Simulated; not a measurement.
Debugging a phonon calculation by finite displacements of Na3Cd, space group I4/mmm (unnamed code's Python interface).

`run_phonons.py`:
```python
"""Phonons of Na3Cd by finite displacements."""

from pathlib import Path

import dft as az
from ase import Atoms
import numpy as np

FUNCTIONAL = "pbesol"
KGRID = (8, 8, 8)

atoms = Atoms(
    ["Na", "Na", "Na", "Cd"],
    scaled_positions=[
        (0.75, 0.25, 0.5),
        (0.25, 0.75, 0.5),
        (0.5, 0.5, 0.0),
        (0.0, 0.0, 0.0),
    ],
    cell=[
        (-2.5845, 2.5845, 4.37173),
        (2.5845, -2.5845, 4.37173),
        (2.5845, 2.5845, -4.37173),
    ],
    pbc=True,
)
cell = az.Crystal.from_ase(atoms)

# the cell itself: zone-centre modes alone
model = (
    cell.calculation()
    .basis(34 * az.Ry)
    .functional(FUNCTIONAL)
    .kpoints(*KGRID)
    .phonons("fd", supercell=1)
)
result = model.run(threads=1, runs_dir="out")
folder = Path(result.output_folder) / "results"
ph = result.phonons

print("modes at Gamma (1/cm):", np.round(ph.gamma_omega_inv_cm, 1) + 0.0)
print(f"{ph.n_members} displaced supercells, sum-rule residual {ph.asr_residual_pre_ev_ang2:.1e} eV/A^2")
optical = np.sort(ph.gamma_omega_inv_cm)
print("imaginary modes at Gamma:", int((optical < -10).sum()), "- highest mode", round(float(optical[-1]), 1), "1/cm")
```

```console
$ python run_phonons.py
Traceback (most recent call last):
  File "run_phonons.py", line 37, in <module>
    result = model.run(threads=1, runs_dir="out")
  ...
dft.RefusalError: YAML parse error: `scf.occupations.method` is required: fixed only where the cell keeps a band gap throughout the run, explicit beside scf.occupations.values (under evaluate: without them), else a smearing such as fermi_dirac (scf.occupations.width is optional; its entry in the input reference gives the default)
```
(Library frames cut from the traceback.)

Find the fault and give the corrected script.

The fault: the occupations aren't stated. The change:

```diff
--- before
+++ after
@@ -8,2 +8,3 @@
 
+SMEARING = "cold"
 FUNCTIONAL = "pbesol"
@@ -31,2 +32,3 @@
     cell.calculation()
+    .occupations(SMEARING, width=100 * az.meV)
     .basis(34 * az.Ry)
```

After the fix:

```console
$ python run_phonons.py
modes at Gamma (1/cm): [  0.    0.    0.   72.1  74.2  74.2 113.7 132.2 132.2 139.5 139.5 157.2]
4 displaced supercells, sum-rule residual 9.1e-04 eV/A^2
imaginary modes at Gamma: 0 - highest mode 157.2 1/cm
```

The cell isn't relaxed first, so the values belong to this volume. The structure comes from a database of computed cells and needn't be a stable or known phase. The structure is taken as given and the supercell is small; imaginary modes can come from an unrelaxed or unstable start. Phonons of metals also depend on mesh and smearing. Run time: 4.4 min on 1 thread of Intel(R) Xeon(R) Processor @ 2.50GHz (Skylake/Cascade Lake) (shared host), peak memory 0.84 GiB.

(Lines on the test bed's own set-up are left out of the output.)
